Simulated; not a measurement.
# ScBPt3: a relaxation

Aim: relax the cell and atoms of ScBPt3.

Computed with an electronic-structure code (DFT PBE, scalar-relativistic, plane waves, PAW, unless a step's input says otherwise).

### 1 The system as given

It takes space group Pm-3m (No. 221, cubic). The conventional cell has a = 4.262 Å, b = 4.262 Å, c = 4.262 Å, α = 90.00°, β = 90.00°, γ = 90.00°. Sc (site symmetry m-3m) is surrounded by 12 Pt at 3.01 Å. B (site symmetry m-3m) has 6 Pt at 2.13 Å as nearest neighbours. Around Pt (site symmetry 4/mmm) lie 2 B at 2.13 Å.

Structure file:

```
Sc B Pt
1.0
     4.26216    0.00000    0.00000
     0.00000    4.26216    0.00000
     0.00000    0.00000    4.26216
Sc B Pt
1 1 3
Direct
  0.00000 0.00000 0.00000
  0.50000 0.50000 0.50000
  0.00000 0.50000 0.50000
  0.50000 0.50000 0.00000
  0.50000 0.00000 0.50000
```

Source of the structure: the Materials Project (structure only).

### 2 A first look at the start

Contents of input.yaml:

```yaml
crystal:
  lattice:
    - [4.262156, 0.0, 0.0]
    - [0.0, 4.262156, 0.0]
    - [0.0, 0.0, 4.262156]
  atoms:
    - { symbol: Sc, position: [0.0, 0.0, 0.0] }
    - { symbol: B, position: [0.5, 0.5, 0.5] }
    - { symbol: Pt, position: [0.0, 0.5, 0.5] }
    - { symbol: Pt, position: [0.5, 0.5, 0.0] }
    - { symbol: Pt, position: [0.5, 0.0, 0.5] }
basis:
  ecutwfc: 420
kpoints:
  mp_grid: { grid: [4, 4, 4] }
hamiltonian:
  xc: pbe
scf:
  occupations: { method: gaussian, width: 0.1 }
output:
  forces: true
  stress: true
  eigenvalues: true
```

The run is started by

```bash
$ dft run input.yaml --threads 1 --pin off --max-ram 2560MiB --backend cpu --events-out ev --progress --plain --runs-dir out
```

The log of the run, shortened:

```text
Warning: RAYON_NUM_THREADS=1 ignored (pool sized by the plan → 1); use --threads N
[...]
Pseudopotentials: kind: paw
Pseudopotential: Sc, paw, valence charge 11, recommended cutoff 420 eV (normal), Sc.paw
Pseudopotential: B, paw, valence charge 3, recommended cutoff 420 eV (normal), B.paw
Pseudopotential: Pt, paw, valence charge 18, recommended cutoff 420 eV (normal), Pt.paw
Functional definition: PBE
[...]
Crystal: 5 atoms, lattice volume = 77.426 Å³
Basis set: ecut = 420 eV, 1503 PW (Γ), exchange–correlation on 60×60×60 points (8 copies of the dense FFT grid, shifted against one another)
Bands: 41, of which v1, the nominal top of the filled ones, is band 34 counted from 1 (33 counted from 0)
Symmetry: 48 space group operations
Space group: Pm-3m (ITA 221), of the structure as read, at distance tolerance 4.3e-5 Å
k-points: 10 of 64
[...]
SCF iter   1: F=—  HF=-39863.987809 eV  |F-HF|=—  |Δ(HF+E_count)|=         —  Δρ=4.59e-3  dr2=1.75e-2  ethr=1.77e-3  ⟨swp⟩=4.9  Hψ=1325  notcnv=0
[...]
SCF iter   6: F=-39863.986755 eV  HF=-39863.986755 eV  |F-HF|=1.41e-8  |Δ(HF+E_count)|=   4.33e-8  Δρ=8.19e-6  dr2=5.87e-8  ethr=1.47e-10  ⟨swp⟩=7.1  Hψ=1549  notcnv=0
[...]
SCF converged after 6 iterations
Free energy (F): -39863.986755 eV
[...]
E sigma→0 (E₀):  -39863.971033 eV
Entropy (-TS):   -0.031444 eV (-6.289 meV/atom)
Fermi energy:    17.851259 eV
[...]
--- Forces (eV/Å), atoms counted from 1 ---
  atom   1  Sc    -0.00000000     0.00000000    -0.00000000
  atom   2  B      0.00000000    -0.00000000     0.00000000
  atom   3  Pt     0.00000000     0.00000000     0.00000000
  atom   4  Pt     0.00000000     0.00000000     0.00000000
  atom   5  Pt     0.00000000    -0.00000000    -0.00000000
[...]
--- Stress (GPa, compression-positive) ---
       -1.092606      -0.000000       0.000000
        0.000000      -1.092606       0.000000
        0.000000       0.000000      -1.092606
  P = ⅓ Tr σ = -1.0926 GPa (-10.926 kbar)
--- Band table (eV; the first three rows and the last of 10) ---
[...]
```

Run time: 2.4 s. Hardware: 1 thread of Arm Neoverse V1, shared host; peak memory 0.33 GiB.

From the probe: pressure -1.1 GPa, largest force 0.00 eV/Å, gap on this mesh none (metal). By this gap the next run takes a mesh of 8×8×8.

### 3 Full relaxation

input.yaml, as its differences from that of step 2:

```diff
@@ -14,3 +14,3 @@
 kpoints:
-  mp_grid: { grid: [4, 4, 4] }
+  mp_grid: { grid: [8, 8, 8] }
 hamiltonian:
@@ -23 +23,10 @@
   eigenvalues: true
+  write_density: true
+  write_potential: true
+  elf: true
+  volumetric_format: npy
+relax:
+  adjacent_minimum: "off"
+  f_tol: 0.005
+  max_steps: 80
+  cell: { stress_tol: 0.05 }
```

The run is started by

```bash
$ dft run input.yaml --threads 1 --pin off --max-ram 2560MiB --backend cpu --events-out ev --progress --plain --runs-dir out
```

The log of the run:

```text
Warning: RAYON_NUM_THREADS=1 ignored (pool sized by the plan → 1); use --threads N
Engine: dft, aarch64-unknown-linux-gnu
Pseudopotentials: kind: paw
Pseudopotential: Sc, paw, valence charge 11, recommended cutoff 420 eV (normal), Sc.paw
Pseudopotential: B, paw, valence charge 3, recommended cutoff 420 eV (normal), B.paw
Pseudopotential: Pt, paw, valence charge 18, recommended cutoff 420 eV (normal), Pt.paw
Functional definition: PBE
  parameter kappa = 0.804
  parameter beta = 0.06672455060314922
  exchange = pbe_x(kappa = kappa, mu = beta*pi^2/3)
  correlation = pbe_c(beta = beta)
Crystal: 5 atoms, lattice volume = 77.426 Å³
Basis set: ecut = 420 eV, 1503 PW (Γ), exchange–correlation on 60×60×60 points (8 copies of the dense FFT grid, shifted against one another)
Bands: 41, of which v1, the nominal top of the filled ones, is band 34 counted from 1 (33 counted from 0)
Symmetry: 48 space group operations
Space group: Pm-3m (ITA 221), of the structure as read, at distance tolerance 4.3e-5 Å
k-points: 35 of 512
Non-local potential: Sc, projectors of the file, l = 0: 3, l = 1: 2, l = 2: 3, l = 3: 1
Non-local potential: B, projectors of the file, l = 0: 2, l = 1: 2, l = 2: 1
Non-local potential: Pt, projectors of the file, l = 0: 3, l = 1: 2, l = 2: 2, l = 3: 1
PAW form: soft (Blöchl's): semilocal exchange-correlation on the pseudo side does not see the compensation charge
PAW one-centre angular grid: Sc, 590 points (default); XC on 64 Gauss nodes
PAW one-centre angular grid: B, 110 points (default); XC on 64 Gauss nodes
PAW one-centre angular grid: Pt, 590 points (default); XC on 64 Gauss nodes
Initial density: superposition of atomic densities (neutral atoms: chi_scale 0, normalization atom), corrected by the library's trained network
Initial wavefunctions: pseudopotential atomic-orbital guess
Functional: x = pbe(κ = 0.804, μ = 0.2195149727645171), c = pbe(β = 0.06672455060314922)
SCF iter   1: F=—  HF=-39863.976669 eV  |F-HF|=—  |Δ(HF+E_count)|=         —  Δρ=3.68e-3  dr2=1.38e-2  ethr=1.77e-3  ⟨swp⟩=5.0  Hψ=4614  notcnv=0
preconditioner: auto → Kerker (q_TF=auto, 2.670 Å⁻¹)  [metal: Δε(μ)=0.025 eV  Ē_g=5.880 eV  σ=0.100 eV  W_gap=0.14  n_scr=26 (ndim 8)  ℏωp=25.3 eV  f_vac=0.000  D(μ)=2.09/eV (n_scr^D=18)]
SCF iter   2: F=—  HF=-39863.978068 eV  |F-HF|=—  |Δ(HF+E_count)|=   1.40e-3  Δρ=2.10e-3  dr2=5.23e-3  ethr=2.03e-5  ⟨swp⟩=1.9  Hψ=2107  notcnv=0
SCF iter   3: F=—  HF=-39863.977266 eV  |F-HF|=—  |Δ(HF+E_count)|=   8.01e-4  Δρ=3.98e-4  dr2=2.02e-4  ethr=7.70e-6  ⟨swp⟩=2.0  Hψ=2005  notcnv=0
SCF iter   4: F=—  HF=-39863.977249 eV  |F-HF|=—  |Δ(HF+E_count)|=   1.71e-5  Δρ=1.14e-4  dr2=1.46e-5  ethr=2.97e-7  ⟨swp⟩=1.6  Hψ=1511  notcnv=0
SCF iter   5: F=—  HF=-39863.977139 eV  |F-HF|=—  |Δ(HF+E_count)|=   1.11e-4  Δρ=2.32e-5  dr2=5.78e-7  ethr=2.15e-8  ⟨swp⟩=2.1  Hψ=1797  notcnv=0
SCF iter   6: F=-39863.977139 eV  HF=-39863.977139 eV  |F-HF|=1.66e-8  |Δ(HF+E_count)|=   3.72e-8  Δρ=6.53e-6  dr2=4.36e-8  ethr=1.47e-10  ⟨swp⟩=10.3  Hψ=8763  notcnv=0
SCF 1 converged in 6 iterations: F = -39863.977139 eV  dr2 = 4.36e-8
relax step   1: F+E_penalty+E_count = -39863.97713868 eV  Δ(F+E_penalty+E_count) = +0.000e0 eV  max|allowed force component| = 7.426e-29 eV/Å  Δτ_max = 0.0000 Å  P = -0.994 GPa  Ω = 77.426 Å³  (6 SCF iters, dr2 threshold 1.00e-7 eV, accepted)
Crystal: 5 atoms, lattice volume = 76.733 Å³
Initial density: handed on by an earlier stage of this run
Initial wavefunctions: those handed on with the density
iter 1 solved again at ethr=6.95e-6 eV; its pass at ethr=3.10e-3 eV (dr2=4.73e-3 eV) is discarded
SCF iter   1: F=—  HF=-39863.979297 eV  |F-HF|=—  |Δ(HF+E_count)|=         —  Δρ=1.89e-3  dr2=5.07e-3  ethr=6.95e-6  ⟨swp⟩=2.8  Hψ=5977  notcnv=0
preconditioner: auto → Resta (q_TF=auto, 2.674 Å⁻¹)  ε∞=19.7  [insulator: Δε(μ)=0.143 eV  Ē_g=5.885 eV  σ=0.100 eV  W_gap=0.55  n_scr=26 (ndim 8)  ℏωp=25.4 eV  f_vac=0.000  D(μ)=2.22/eV (n_scr^D=18)  ε∞_Penn≈19.7]
SCF iter   2: F=—  HF=-39863.978618 eV  |F-HF|=—  |Δ(HF+E_count)|=   6.78e-4  Δρ=9.51e-4  dr2=1.39e-3  ethr=6.95e-6  ⟨swp⟩=1.0  Hψ=1435  notcnv=0
SCF iter   3: F=—  HF=-39863.978361 eV  |F-HF|=—  |Δ(HF+E_count)|=   2.58e-4  Δρ=1.66e-4  dr2=4.47e-5  ethr=2.04e-6  ⟨swp⟩=1.9  Hψ=1685  notcnv=0
SCF iter   4: F=—  HF=-39863.978251 eV  |F-HF|=—  |Δ(HF+E_count)|=   1.09e-4  Δρ=3.07e-5  dr2=9.00e-7  ethr=6.57e-8  ⟨swp⟩=2.0  Hψ=1638  notcnv=0
iter 5 did not close the SCF: its close was put off for the readings that it lacked (scf_convergence_deferred on its scf_iter line)
SCF iter   5: F=-39863.978251 eV  HF=-39863.978251 eV  |F-HF|=8.94e-9  |Δ(HF+E_count)|=   2.79e-8  Δρ=5.19e-6  dr2=2.46e-8  ethr=1.32e-9  ⟨swp⟩=2.1  Hψ=1794  notcnv=0
SCF iter   6: F=-39863.978251 eV  HF=-39863.978251 eV  |F-HF|=6.55e-11  |Δ(HF+E_count)|=   1.30e-9  Δρ=1.17e-6  dr2=8.12e-10  ethr=3.62e-11  ⟨swp⟩=4.9  Hψ=7608  notcnv=0
the search or the solves at the SCF's close seem to have found levels that the self-consistency loop had missed (the run counts 1). By its estimate they hold under 1e-12 electrons; where the run keeps them, the occupations were computed again with them
SCF 2 converged in 6 iterations: F = -39863.978251 eV  dr2 = 8.12e-10
relax step   2: F+E_penalty+E_count = -39863.97825120 eV  Δ(F+E_penalty+E_count) = -1.113e-3 eV  max|allowed force component| = 1.083e-29 eV/Å  Δτ_max = 0.0000 Å  P = +0.673 GPa  Ω = 76.733 Å³  energy of the carried Pulay correction = +3.881e-4 eV  (6 SCF iters, dr2 threshold 5.00e-7 eV, accepted)
Crystal: 5 atoms, lattice volume = 77.012 Å³
iter 1 solved again at ethr=1.08e-6 eV; its pass at ethr=3.10e-3 eV (dr2=7.36e-4 eV) is discarded
SCF iter   1: F=—  HF=-39863.978933 eV  |F-HF|=—  |Δ(HF+E_count)|=         —  Δρ=7.60e-4  dr2=8.23e-4  ethr=1.08e-6  ⟨swp⟩=2.7  Hψ=5792  notcnv=0
preconditioner: auto → Kerker (q_TF=auto, 2.672 Å⁻¹)  [metal: Δε(μ)=0.131 eV  Ē_g=5.892 eV  σ=0.100 eV  W_gap=0.49  n_scr=26 (ndim 8)  ℏωp=25.4 eV  f_vac=0.000  D(μ)=2.16/eV (n_scr^D=18)]
SCF iter   2: F=—  HF=-39863.978832 eV  |F-HF|=—  |Δ(HF+E_count)|=   1.01e-4  Δρ=3.91e-4  dr2=2.37e-4  ethr=1.08e-6  ⟨swp⟩=1.0  Hψ=1435  notcnv=0
SCF iter   3: F=—  HF=-39863.978673 eV  |F-HF|=—  |Δ(HF+E_count)|=   1.59e-4  Δρ=7.05e-5  dr2=8.39e-6  ethr=3.48e-7  ⟨swp⟩=1.9  Hψ=1665  notcnv=0
iter 4 did not close the SCF: its close was put off for the readings that it lacked (scf_convergence_deferred on its scf_iter line)
SCF iter   4: F=-39863.978671 eV  HF=-39863.978671 eV  |F-HF|=1.10e-7  |Δ(HF+E_count)|=   1.87e-6  Δρ=1.41e-5  dr2=2.16e-7  ethr=1.23e-8  ⟨swp⟩=1.9  Hψ=1609  notcnv=0
iter 5 did not close the SCF: its close was put off for the readings that it lacked (scf_convergence_deferred on its scf_iter line)
SCF iter   5: F=-39863.978671 eV  HF=-39863.978671 eV  |F-HF|=3.66e-9  |Δ(HF+E_count)|=   1.48e-8  Δρ=2.80e-6  dr2=8.40e-9  ethr=3.18e-10  ⟨swp⟩=1.8  Hψ=1615  notcnv=0
SCF iter   6: F=-39863.978671 eV  HF=-39863.978671 eV  |F-HF|=7.28e-11  |Δ(HF+E_count)|=  1.75e-10  Δρ=6.58e-7  dr2=2.79e-10  ethr=1.23e-11  ⟨swp⟩=4.7  Hψ=7283  notcnv=0
the search or the solves at the SCF's close seem to have found levels that the self-consistency loop had missed (the run counts 1). By its estimate they hold under 1e-12 electrons; where the run keeps them, the occupations were computed again with them
SCF 3 converged in 6 iterations: F = -39863.978671 eV  dr2 = 2.79e-10
relax step   3: F+E_penalty+E_count = -39863.97867137 eV  Δ(F+E_penalty+E_count) = -4.202e-4 eV  max|allowed force component| = 6.122e-29 eV/Å  Δτ_max = 0.0000 Å  P = -0.007 GPa  Ω = 77.012 Å³  energy of the carried Pulay correction = +2.318e-4 eV  (6 SCF iters, dr2 threshold 5.00e-7 eV, accepted)
Initial wavefunctions: pseudopotential atomic-orbital guess (no wavefunctions were taken with the density)
iter 1 solved again at ethr=1.04e-7 eV; its pass at ethr=3.10e-3 eV (dr2=7.09e-5 eV) is discarded
SCF iter   1: F=—  HF=-39863.978556 eV  |F-HF|=—  |Δ(HF+E_count)|=         —  Δρ=1.47e-5  dr2=2.78e-8  ethr=1.04e-7  ⟨swp⟩=3.0  Hψ=8067  notcnv=0
preconditioner: auto → Resta (q_TF=auto, 2.672 Å⁻¹)  ε∞=19.6  [insulator: Δε(μ)=0.135 eV  Ē_g=5.883 eV  σ=0.100 eV  W_gap=0.50  n_scr=26 (ndim 8)  ℏωp=25.4 eV  f_vac=0.000  D(μ)=2.18/eV (n_scr^D=18)  ε∞_Penn≈19.6]
SCF iter   2: F=—  HF=-39863.978444 eV  |F-HF|=—  |Δ(HF+E_count)|=   1.12e-4  Δρ=7.67e-6  dr2=6.86e-9  ethr=4.09e-11  ⟨swp⟩=2.2  Hψ=2659  notcnv=0
SCF iter   3: F=—  HF=-39863.978444 eV  |F-HF|=—  |Δ(HF+E_count)|=   5.84e-9  Δρ=6.30e-7  dr2=9.81e-11  ethr=1.01e-11  ⟨swp⟩=2.3  Hψ=2577  notcnv=0
iter 4 did not close the SCF: its close was put off for the readings that it lacked (scf_convergence_deferred on its scf_iter line)
SCF iter   4: F=-39863.978444 eV  HF=-39863.978444 eV  |F-HF|=1.46e-11  |Δ(HF+E_count)|=  5.09e-11  Δρ=8.31e-8  dr2=2.63e-12  ethr=1.00e-12  ⟨swp⟩=1.0  Hψ=1435  notcnv=0
iter 5 did not close the SCF: its close was put off for the readings that it lacked (scf_convergence_deferred on its scf_iter line)
SCF iter   5: F=-39863.978444 eV  HF=-39863.978444 eV  |F-HF|=7.28e-12  |Δ(HF+E_count)|=  7.28e-12  Δρ=2.89e-8  dr2=5.63e-13  ethr=1.00e-12  ⟨swp⟩=1.0  Hψ=1435  notcnv=0
iter 6 did not close the SCF: its close was put off for the readings that it lacked (scf_convergence_deferred on its scf_iter line)
SCF iter   6: F=-39863.978444 eV  HF=-39863.978444 eV  |F-HF|=7.28e-12  |Δ(HF+E_count)|=  2.18e-11  Δρ=4.98e-9  dr2=1.29e-14  ethr=1.00e-12  ⟨swp⟩=1.0  Hψ=1435  notcnv=0
iter 7 did not close the SCF: its close was put off for the readings that it lacked (scf_convergence_deferred on its scf_iter line)
SCF iter   7: F=-39863.978444 eV  HF=-39863.978444 eV  |F-HF|=2.18e-11  |Δ(HF+E_count)|=  1.46e-11  Δρ=1.27e-9  dr2=1.25e-15  ethr=1.00e-12  ⟨swp⟩=1.0  Hψ=1435  notcnv=0
SCF iter   8: F=-39863.978444 eV  HF=-39863.978444 eV  |F-HF|=7.28e-12  |Δ(HF+E_count)|=  7.28e-12  Δρ=2.76e-10  dr2=6.98e-17  ethr=1.00e-12  ⟨swp⟩=1.9  Hψ=3265  notcnv=0
SCF 4 converged in 8 iterations: F = -39863.978444 eV  dr2 = 6.98e-17
relax step   4: F+E_penalty+E_count = -39863.97844376 eV  Δ(F+E_penalty+E_count) = +2.276e-4 eV  max|allowed force component| = 1.119e-28 eV/Å  Δτ_max = 0.0000 Å  P = -0.006 GPa  Ω = 77.012 Å³  stress off target by 6.30e-3 GPa  SCF on the basis re-selected at this cell (its energy is not comparable with the rows above)  (8 SCF iters)
basis re-selected at this cell: Δ(F+E_penalty+E_count) = +2.276e-4 eV, ΔP = +0.001 GPa vs the last step (what re-selecting the basis moved, of the pressure what is left beyond the Pulay correction that the steps carried, after the strain that the cell walked since its last selection, with what the two solves' SCF thresholds leave and, on support functions, any second-order correction that the steps lacked; it is no measure of the basis error at this ecutwfc). This SCF's stress stands 6.30e-3 GPa from its target on what of the cell is left free (relax.cell.stress_tol is 5.00e-2 GPa) and its largest allowed force component is 1.12e-28 eV/Å (relax.f_tol is 5.00e-3 eV/Å): within both
SCF converged after 8 iterations
Free energy (F): -39863.978444 eV
Harris-Foulkes:  -39863.978444 eV  (|F-HF|=7.28e-12)
Internal energy: -39863.967559 eV  (E = F + TS)
E sigma→0 (E₀):  -39863.973001 eV
Entropy (-TS):   -0.010885 eV (-2.177 meV/atom)
Fermi energy:    18.046982 eV
--- Per-component energies (eV) ---
  E_band       = -750.803602
  E_kinetic    = 2223.181860
  E_local      = -6272.710683  (includes V_loc(G=0)·N_el)
  E_nonlocal   = 690.260584
  E_hartree    = 2335.211788
  E_xc         = -923.603346
  E_vxc        = -1078.097777  (∫ρ·V_xc dr)
  E_paw        = -29395.443010  (= ΣΔE_a)
  E_vpaw       = -983.861755  (= ΣTr[D̂ρ^β])
  E_aug_tail   = 0.000593  (compensation charges beyond the density's cutoff)
  E_ewald      = -8520.865345
  E_smearing   = -0.010885  (= −TS)
  E_closure    = 0.000000  (closes the sum)
  Σ components = -39863.978444   (vs F -39863.978444, Δ=0.00e0)
--- Forces (eV/Å), atoms counted from 1 ---
  atom   1  Sc    -0.00000000     0.00000000     0.00000000
  atom   2  B      0.00000000     0.00000000    -0.00000000
  atom   3  Pt     0.00000000    -0.00000000     0.00000000
  atom   4  Pt     0.00000000     0.00000000    -0.00000000
  atom   5  Pt     0.00000000     0.00000000    -0.00000000
  max |Σ_I F_I| component: 9.78e-29 eV/Å
--- Stress (GPa, compression-positive) ---
       -0.006295      -0.000000       0.000000
       -0.000000      -0.006295      -0.000000
        0.000000      -0.000000      -0.006295
  P = ⅓ Tr σ = -0.0063 GPa (-0.063 kbar)
--- Band table (eV; the first three rows and the last of 35) ---
  k-point 0: bands = ["-80.7521", "-80.7420", "-80.7420", "-35.2730", "-35.2730", "-35.2730", "-34.8578", "-34.8578", "-34.8578", "-34.8509", "-34.8509", "-34.8509", "-32.7703", "-11.3351", "-11.3351", "-11.3351", "5.9668", "10.9212", "12.2957", "12.2957", "12.2957", "12.5380", "12.5380", "14.8639", "14.8639", "14.8639", "15.2607", "15.2607", "15.7578", "15.7578", "15.7578", "16.9434", "16.9906", "16.9906", "16.9906", "19.3376", "19.3376", "20.3746", "20.3746", "20.3746", "23.0038"]
  k-point 1: bands = ["-80.7518", "-80.7424", "-80.7420", "-35.2721", "-35.2721", "-35.2713", "-34.8598", "-34.8580", "-34.8580", "-34.8515", "-34.8515", "-34.8510", "-32.7699", "-11.3379", "-11.3354", "-11.3354", "6.0931", "11.0429", "12.3417", "12.3500", "12.3500", "12.5629", "12.6684", "14.2456", "14.7915", "14.8152", "14.8152", "15.2698", "15.4255", "15.4255", "16.0422", "16.8254", "16.9909", "17.4154", "17.4154", "19.3192", "19.5081", "20.1151", "20.1151", "20.3652", "22.5735"]
  k-point 2: bands = ["-80.7508", "-80.7433", "-80.7420", "-35.2702", "-35.2702", "-35.2673", "-34.8648", "-34.8585", "-34.8585", "-34.8529", "-34.8529", "-34.8513", "-32.7688", "-11.3445", "-11.3361", "-11.3361", "6.4433", "11.3620", "12.4297", "12.4645", "12.5114", "12.5114", "13.0357", "13.0933", "14.4266", "14.4266", "14.6057", "15.2380", "15.2380", "15.2870", "15.7086", "16.4804", "16.9916", "18.0322", "18.0322", "19.2682", "19.5836", "19.6824", "19.6824", "20.3438", "22.2169"]
  k-point 34: bands = ["-80.7454", "-80.7454", "-80.7454", "-35.3820", "-35.2003", "-35.2003", "-34.9152", "-34.9152", "-34.9152", "-34.8061", "-34.8061", "-34.8061", "-32.7689", "-11.3445", "-11.3445", "-11.3445", "9.7947", "9.7947", "9.7947", "10.6257", "12.4871", "13.7268", "13.7268", "13.7268", "14.1347", "14.1347", "14.1347", "15.3971", "15.3971", "16.7945", "16.7945", "16.7945", "17.3318", "17.3318", "17.3318", "18.2563", "18.2563", "18.2563", "20.0605", "20.0605", "21.5491"]
--- Relaxed structure (3 steps of the walk, 3 accepted, 1 SCFs on fresh bases) ---
  F+E_penalty+E_count = -39863.97844376 eV   max|allowed force component| = 1.119e-28 eV/Å   (the final SCF, on the basis selected at the relaxed cell)
  cell:  # Å, volume = 77.0117 Å³
    - [4.254535603444231, -6.750785690482342e-34, 6.419766481290786e-35]
    - [-6.750785690482342e-34, 4.254535603444231, -2.5679065925163143e-34]
    - [6.419766481290786e-35, -2.5679065925163143e-34, 4.254535603444231]
  atoms:
    - { symbol: Sc, position: [3.309576704759785e-36, -1.1767383841089263e-37, 1.7651075757207391e-37] }
    - { symbol: B, position: [0.49999999999999994, 0.49999999999999994, 0.49999999999999994] }
    - { symbol: Pt, position: [-1.8092352653330963e-36, 0.49999999999999994, 0.49999999999999994] }
    - { symbol: Pt, position: [0.49999999999999994, 0.49999999999999994, -8.825537879220216e-38] }
    - { symbol: Pt, position: [0.49999999999999994, 3.530215151809804e-37, 0.49999999999999994] }
```

It took 26 s on 1 thread of Arm Neoverse V1, shared host; peak memory 0.41 GiB.

Relaxation path:

| step | E - E(step 1) (eV/cell) | largest force component (eV/Å) | pressure (GPa) | volume (Å³) |
| --- | --- | --- | --- | --- |
| 1 | 0.0000 | 0.0000 | -0.99 | 77.43 |
| 2 | -0.0011 | 0.0000 | 0.67 | 76.73 |
| 3 | -0.0015 | 0.0000 | -0.01 | 77.01 |
| 4 | -0.0013 | 0.0000 | -0.01 | 77.01 |

Step 1 is the start. Step 4 repeats the geometry before it on a plane-wave basis chosen anew for that cell, so its energy need not be comparable with the rows above.

|  | before | after | change |
| --- | --- | --- | --- |
| a (Å) | 4.262 | 4.255 | -0.2 % |
| b (Å) | 4.262 | 4.255 | -0.2 % |
| c (Å) | 4.262 | 4.255 | -0.2 % |
| volume (Å³/atom) | 15.49 | 15.40 | -0.5 % |
| shortest distance (Å) | 2.131 | 2.127 | -0.2 % |
| space group (0.01 Å) | Pm-3m | Pm-3m | same |

Forces and stress were held to the start's 48 operations: a distortion of lower symmetry was not tested.

Density in a lattice plane of the grid's cell (edges 4.25 and 4.25 Å, at 0.500 of the third edge), which holds B and Pt.

Values in e/Å³, 12 rows by 12 columns:
```
 0.12  0.13  0.21  0.54  2.40  6.83  9.17  6.83  2.40  0.54  0.21  0.13
 0.21  0.21  0.22  0.35  0.90  2.36  3.41  2.36  0.90  0.35  0.22  0.21
 0.69  0.54  0.35  0.31  0.42  0.68  0.87  0.68  0.42  0.31  0.35  0.54
 3.53  2.40  0.90  0.42  0.43  0.58  0.68  0.58  0.43  0.42  0.90  2.40
 9.35  6.83  2.36  0.68  0.58  0.68  0.62  0.68  0.58  0.68  2.36  6.83
11.98  9.17  3.41  0.87  0.68  0.62  0.23  0.62  0.68  0.87  3.41  9.17
 9.35  6.83  2.36  0.68  0.58  0.68  0.62  0.68  0.58  0.68  2.36  6.83
 3.53  2.40  0.90  0.42  0.43  0.58  0.68  0.58  0.43  0.42  0.90  2.40
 0.69  0.54  0.35  0.31  0.42  0.68  0.87  0.68  0.42  0.31  0.35  0.54
 0.21  0.21  0.22  0.35  0.90  2.36  3.41  2.36  0.90  0.35  0.22  0.21
 0.12  0.13  0.21  0.54  2.40  6.83  9.17  6.83  2.40  0.54  0.21  0.13
 0.10  0.12  0.21  0.69  3.53  9.35 11.98  9.35  3.53  0.69  0.21  0.12
```
Columns run along the first of these edges and rows up along the second, over one cell in 12 and 12 even steps from the bottom left corner. Atoms in the plane (fractional): B at (0.50, 0.50), Pt at (1.00, 0.50), Pt at (0.50, 1.00).

ELF in the same plane.

Ten even steps from '0' (0.01) to '9' (0.68):
```
223334457999999975443332
333333456899999865433333
333333345677877654333333
443333334455555443333334
444433344445554444333444
665443445677777654434456
887644457888888875444678
999864468864346886446899
999865578730003787556899
999975578620002687557999
999865578730003787556899
999864468864346886446899
887644457888888875444678
665443445677777654434456
444433344445554444333444
443333334455555443333334
333333345677877654333333
333333456899999865433333
223334457999999975443332
223334468999999986443332
```
Columns run along the first of these edges and rows up along the second, over one cell in 24 and 20 even steps from the bottom left corner. Atoms in the plane (fractional): B at (0.50, 0.50), Pt at (1.00, 0.50), Pt at (0.50, 1.00).

Both are smooth fields of the valence electrons: close to the nuclei they are not physical.

The highest ELF values outside the cores: 0.61 in the shell around B, 0.8 Å from B.

[end of part 1 of 2]
